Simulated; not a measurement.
# LaHg2: response to strain

LaHg2 is deformed so: zz strain of +2 %. What stress and forces result, by LAPW, PAW and all-electron datasets made for the crystal?

Method: DFT PBEsol, scalar-relativistic.

### 1 Starting point

It takes space group P-3m1 (No. 164, trigonal). The conventional cell has a = 4.960 Å, b = 4.960 Å, c = 3.650 Å, α = 90.00°, β = 90.00°, γ = 120.00°. La (site symmetry -3m) has 12 Hg at 3.30 to 3.50 Å and 2 La at 3.65 Å in its first shell of neighbours. Hg (site symmetry 3m) has 3 Hg at 2.89 Å and 3 La at 3.30 Å in its first shell of neighbours.

Coordinates:

```
La Hg
1.0
     4.96000    0.00000    0.00000
    -2.48000    4.29549    0.00000
     0.00000    0.00000    3.65000
La Hg
1 2
Direct
  0.00000 0.00000 0.00000
  0.33333 0.66667 0.45000
  0.66667 0.33333 0.55000
```

Atoms are numbered in the order of the input: La1, Hg2, Hg3.

### 2 After the deformation

Space group P-3m1 before, P-3m1 after.

### 3 Full-potential LAPW

The input, input.yaml:

```yaml
crystal:
  lattice:
    - [4.9600017309, 0.0, 0.0]
    - [-2.4800008654, 4.2954875017, 0.0]
    - [0.0, 0.0, 3.723]
  atoms:
    - { symbol: La, position: [0.0, 0.0, 0.0] }
    - { symbol: Hg, position: [0.3333333333, 0.6666666667, 0.45] }
    - { symbol: Hg, position: [0.6666666667, 0.3333333333, 0.55] }
kpoints:
  mp_grid: { grid: [10, 10, 11] }
  band_path:
    path:
      - [0.0, 0.0, 0.0]
      - [0.5, 0.0, 0.0]
      - [0.3333333333, 0.3333333333, 0.0]
      - [0.0, 0.0, 0.0]
      - [0.0, 0.0, 0.5]
      - [0.5, 0.0, 0.5]
      - [0.3333333333, 0.3333333333, 0.5]
      - [0.0, 0.0, 0.5]
      - [0.5, 0.0, 0.5]
    npoints: 5
scf:
  occupations: { method: fermi_dirac, width: 0.03 }
hamiltonian:
  xc: pbesol
  pseudopotentials: { kind: all_electron, lapw: { basis_error: 0.0005 } }
output:
  forces: true
  stress: true
  eigenvalues: true
```

Command:

```sh
dft run input.yaml --threads 1 --pin off --max-ram 4096MiB --backend cpu --events-out ev --progress --plain --runs-dir out
```

Log, shortened:

```text
LAPW: plane waves up to 8.363 Å⁻¹, error target 5.0e-4 eV per atom; small_component_spin mean_spin; La in spheres of 1.444 Å, 29 of its electrons in bands, Dirac shells []; Hg in spheres of 1.444 Å, 44 of its electrons in bands, Dirac shells []
[...]
Pseudopotentials: kind: all_electron
Pseudopotential: La, LAPW, valence charge 29, Koelling and Harmon's equation, gaussian nucleus
Pseudopotential: Hg, LAPW, valence charge 44, Koelling and Harmon's equation, gaussian nucleus
Functional definition: PBEsol
[...]
Crystal: 3 atoms, lattice volume = 79.321 Å³
Basis set: ecut = 266.4534723733561 eV, 777 PW (Γ), exchange–correlation at level 2
Bands: 71, of which v1, the nominal top of the filled ones, is band 59 counted from 1 (58 counted from 0)
Symmetry: 12 space group operations
Space group: P-3m1 (ITA 164), of the structure as read, at distance tolerance 4.3e-5 Å
k-points: 124 of 1100
[...]
SCF iter   1: F=—  HF=-1298390.965143 eV  |F-HF|=—  |Δ(HF+E_count)|=         —  Δρ=2.86e-2  dr2=1.87e0  ethr=1.60e-3  ⟨swp⟩=2.0  Hψ=52709  notcnv=0
[...]
the basis was enlarged: its passes take 77.3 KiB over the memory plan, 1 of 1 planned eigensolver slots
[...]
SCF iter   9: F=-1298389.952135 eV  HF=-1298389.952135 eV  |F-HF|=1.21e-8  |Δ(HF+E_count)|=   2.02e-7  Δρ=6.78e-6  dr2=2.63e-8  ethr=4.62e-10  ⟨swp⟩=3.0  Hψ=26243  notcnv=0
[...]
NSCF: frozen V_eff on 41 k-points
SCF converged after 9 iterations
Free energy (F): -1298389.952135 eV
[...]
E sigma→0 (E₀):  -1298389.948128 eV
Entropy (-TS):   -0.008015 eV (-2.672 meV/atom)
Fermi energy:    17.530715 eV
[...]
--- Forces (eV/Å), atoms counted from 1 ---
  atom   1  La    -0.00000000     0.00000000     0.00000000
  atom   2  Hg     0.00000000     0.00000000     0.27375550
  atom   3  Hg    -0.00000000    -0.00000000    -0.27375550
[...]
--- Stress (GPa, compression-positive) ---
       -1.074746      -0.000000       0.000000
       -0.000000      -1.074746      -0.000000
        0.000000      -0.000000      -2.615009
  P = ⅓ Tr σ = -1.5882 GPa (-15.882 kbar)
--- Band table (eV; the first three rows and the last of 124) ---
[...]
```

Wall time 2.8 min (1 thread of Intel Xeon Platinum 8259CL at 2.50GHz (Skylake/Cascade Lake), shared host); peak memory 1.3 GiB.

Read from it: pressure -1.59 GPa; no gap; largest force 0.274 eV/Å.

### 4 PAW with frozen cores

The input, input.yaml:

```yaml
crystal:
  lattice:
    - [4.9600017309, 0.0, 0.0]
    - [-2.4800008654, 4.2954875017, 0.0]
    - [0.0, 0.0, 3.723]
  atoms:
    - { symbol: La, position: [0.0, 0.0, 0.0] }
    - { symbol: Hg, position: [0.3333333333, 0.6666666667, 0.45] }
    - { symbol: Hg, position: [0.6666666667, 0.3333333333, 0.55] }
kpoints:
  mp_grid: { grid: [10, 10, 11] }
scf:
  occupations: { method: fermi_dirac, width: 0.03 }
hamiltonian:
  xc: pbesol
  pseudopotentials: { kind: paw }
output:
  forces: true
  stress: true
  eigenvalues: true
  efg: { contact_densities: true }
  write_density: true
  write_potential: true
  elf: true
  volumetric_format: npy
```

Command:

```sh
dft run input.yaml --threads 1 --pin off --max-ram 4096MiB --backend cpu --events-out ev --progress --plain --runs-dir out
```

Log, shortened:

```text
La, Hg: output.efg is read without spin–orbit coupling, which moves field gradients at and beside such atoms by some per cent and up to a factor of two; PAW files take it under magnetization.noncollinear and magnetization.spin_orbit
[...]
Pseudopotentials: kind: paw
Pseudopotential: La, paw, valence charge 11, recommended cutoff 420 eV (normal)
Pseudopotential: Hg, paw, valence charge 20, recommended cutoff 420 eV (normal)
Functional definition: PBEsol
[...]
Crystal: 3 atoms, lattice volume = 79.321 Å³
Basis set: ecut = 420 eV, 1555 PW (Γ), exchange–correlation on 72×72×50 points (8 copies of the dense FFT grid, shifted against one another)
Bands: 31, of which v1, the nominal top of the filled ones, is band 26 counted from 1 (25 counted from 0)
Symmetry: 12 space group operations
Space group: P-3m1 (ITA 164), of the structure as read, at distance tolerance 4.3e-5 Å
k-points: 124 of 1100
[...]
  atom   1  La     0.00000000     0.00000000     0.00000000
  atom   2  Hg     0.00000000     0.00000000     0.27395155
  atom   3  Hg    -0.00000000    -0.00000000    -0.27395155
[...]
--- Stress (GPa, compression-positive) ---
       -1.089135      -0.000000       0.000000
        0.000000      -1.089135      -0.000000
        0.000000      -0.000000      -2.626421
  P = ⅓ Tr σ = -1.6016 GPa (-16.016 kbar)
--- PAW observables at the nuclei: V_zz in 10²¹ V/m², potentials from the cell's mean, atoms counted from 1 ---
  atom   1  La V_zz =    +6.213673   η = 0.0000   by run symmetry: allowed
            electrostatic potential = -9879.449279 V   contact ρ = 2244030.525059 e/Å³
  atom   2  Hg V_zz =   +24.962311   η = 0.0000   by run symmetry: allowed
            electrostatic potential = -16794.923664 V   contact ρ = 14111818.397474 e/Å³
  atom   3  Hg V_zz =   +24.962311   η = 0.0000   by run symmetry: allowed
            electrostatic potential = -16794.923664 V   contact ρ = 14111818.397474 e/Å³
--- Band table (eV; the first three rows and the last of 124) ---
[...]
```

It took 25 s on 1 thread of Intel Xeon Platinum 8259CL at 2.50GHz (Skylake/Cascade Lake), shared host; peak memory 0.63 GiB.

Result: pressure -1.60 GPa; no gap; largest force 0.274 eV/Å; Vzz La1 6.21 (η = 0.00), Hg2 24.96 (η = 0.00) (10²¹ V/m²).

Density in a lattice plane of the grid's cell (edges 4.96 and 3.72 Å, at 0.000 of the third edge), which holds La.

Ten even steps from ' ' (0.06 e/Å³) to '@' (1.66 e/Å³):
```
%%%%@@@@##--..                      ..--##@@@@%%
@@@@@@%%++::..                      ..::++%%@@@@
@@%%##++--..                          ..--++##%%
++++==::..                              ..::==++
::::....                                  ....::
                      ......                    
                    ..........                  
                    ..........                  
                    ..........                  
                      ......                    
::::....                                  ....::
++++==::..                              ..::==++
@@%%##++--..                          ..--++##%%
@@@@@@%%++::..                      ..::++%%@@@@
%%%%@@@@##--..                      ..--##@@@@%%
%%%%@@@@##==..                      ..==##@@@@%%
```
Columns run along the first of these edges and rows up along the second, over one cell in 24 and 16 even steps from the bottom left corner. Atoms in the plane (fractional): La at (0.00, 0.00).

ELF in the same plane.

Ten even steps from '0' (0.03) to '9' (0.84):
```
016998410011111001489961
568996310112221101369986
999974111222222211147999
998742112222222221124789
664311122332223322111346
221111223332223332211112
000112233322222333221100
000112333322222333321100
000112233322222333221100
221111223332223332211112
664311122332223322111346
998742112222222221124789
999974111222222211147999
568996310112221101369986
016998410011111001489961
004998510011111001589940
```
Columns run along the first of these edges and rows up along the second, over one cell in 24 and 16 even steps from the bottom left corner. Atoms in the plane (fractional): La at (0.00, 0.00).

Both are smooth fields of the valence electrons: close to the nuclei they are not physical.

### 5 Datasets made for this crystal

Changes to input.yaml since step 4:

```diff
@@ -15,3 +15,3 @@
   xc: pbesol
-  pseudopotentials: { kind: paw }
+  pseudopotentials: { kind: all_electron, datasets: crystal }
 output:
@@ -21,5 +21 @@
   efg: { contact_densities: true }
-  write_density: true
-  write_potential: true
-  elf: true
-  volumetric_format: npy
```

Command:

```sh
dft run input.yaml --threads 1 --pin off --max-ram 4096MiB --backend cpu --events-out ev --progress --plain --runs-dir out
```

Log, shortened:

```text
[...]
band count auto-derived: 30 (N_el = 35.0; filled up to band 18; 22 by the electrons, moments and atoms)
La, Hg: output.efg is read without spin–orbit coupling, which moves field gradients at and beside such atoms by some per cent and up to a factor of two; PAW files take it under magnetization.noncollinear and magnetization.spin_orbit
[...]
Pseudopotentials: kind: all_electron
Pseudopotential: La, paw, valence charge 11, recommended cutoff 260 eV (normal), Koelling and Harmon's equation, gaussian nucleus
Pseudopotential: Hg, paw, valence charge 12, recommended cutoff 260 eV (normal), Koelling and Harmon's equation, gaussian nucleus
Functional definition: PBEsol
[...]
Crystal: 3 atoms, lattice volume = 79.321 Å³
Basis set: ecut = 260 eV, 741 PW (Γ), exchange–correlation on 54×54×40 points (8 copies of the dense FFT grid, shifted against one another)
[...]
  atom   2  Hg     0.00000000     0.00000000     0.27350654
  atom   3  Hg    -0.00000000     0.00000000    -0.27350654
[...]
--- Stress (GPa, compression-positive) ---
       -1.071671      -0.000000       0.000000
       -0.000000      -1.071671      -0.000000
        0.000000      -0.000000      -2.614622
  P = ⅓ Tr σ = -1.5860 GPa (-15.860 kbar)
--- PAW observables at the nuclei: V_zz in 10²¹ V/m², potentials from the cell's mean, atoms counted from 1 ---
  atom   1  La V_zz =    +6.213667   η = 0.0000   by run symmetry: allowed
            electrostatic potential = -9877.276461 V   contact ρ = 2243579.006136 e/Å³
  atom   2  Hg V_zz =   +24.779966   η = 0.0000   by run symmetry: allowed
            electrostatic potential = -16791.861076 V   contact ρ = 14102844.468098 e/Å³
  atom   3  Hg V_zz =   +24.779966   η = 0.0000   by run symmetry: allowed
            electrostatic potential = -16791.861076 V   contact ρ = 14102844.468098 e/Å³
--- Band table (eV; the first three rows and the last of 124) ---
[... band rows left out ...]
[...]
```

Run time: 51 s. Hardware: 1 thread of Intel Xeon Platinum 8259CL at 2.50GHz (Skylake/Cascade Lake), shared host; peak memory 1 GiB.

In short: pressure -1.59 GPa; no gap; largest force 0.274 eV/Å; Vzz La1 6.21 (η = 0.00), Hg2 24.78 (η = 0.00) (10²¹ V/m²).

### 6 Stress and forces compared

Stress (GPa, compression positive):

| method | xx | yy | zz | yz | xz | xy |
| --- | --- | --- | --- | --- | --- | --- |
| LAPW | -1.07 | -1.07 | -2.62 | 0.00 | 0.00 | 0.00 |
| PAW | -1.09 | -1.09 | -2.63 | 0.00 | 0.00 | 0.00 |
| crystal datasets | -1.07 | -1.07 | -2.61 | 0.00 | 0.00 | 0.00 |

Forces (eV/Å):

| atom | LAPW x | LAPW y | LAPW z | PAW x | PAW y | PAW z | crystal datasets x | crystal datasets y | crystal datasets z |
| --- | --- | --- | --- | --- | --- | --- | --- | --- | --- |
| La1 | 0.000 | 0.000 | 0.000 | 0.000 | 0.000 | 0.000 | 0.000 | 0.000 | 0.000 |
| Hg2 | 0.000 | 0.000 | 0.274 | 0.000 | 0.000 | 0.274 | 0.000 | 0.000 | 0.274 |
| Hg3 | 0.000 | 0.000 | -0.274 | 0.000 | 0.000 | -0.274 | 0.000 | 0.000 | -0.274 |

| method | pressure (GPa) | largest force (eV/Å) | Vzz La1 (10²¹ V/m²) | Vzz Hg2 (10²¹ V/m²) | SCF cycles, by the record's count |
| --- | --- | --- | --- | --- | --- |
| LAPW | -1.59 | 0.274 | – | – | 9 |
| PAW | -1.60 | 0.274 | 6.21 | 24.96 | 6 |
| crystal datasets | -1.59 | 0.274 | 6.21 | 24.78 | 10 |

### 7 Summary of results

```
                                 quantity                                              value
                                 pressure  LAPW -1.59, PAW -1.60, crystal datasets -1.59 GPa
largest shear or deviatoric stress (LAPW)                                           1.03 GPa
```

The largest part of the stress beyond the pressure is 1.03 GPa in size, in the zz component; the atoms are carried along and not relaxed. No run of the undeformed cell stands beside it, so pressure and stress hold what the given cell had before the change, as far as its symmetry allows. PAW: stress within 0.02 GPa of LAPW, forces within 1 meV/Å. Crystal datasets: stress within 0.01 GPa of LAPW, forces within 1 meV/Å. Spin-orbit coupling is left out, though the cell holds Hg; in elements this heavy it can shift bands and gaps by tenths of an eV.
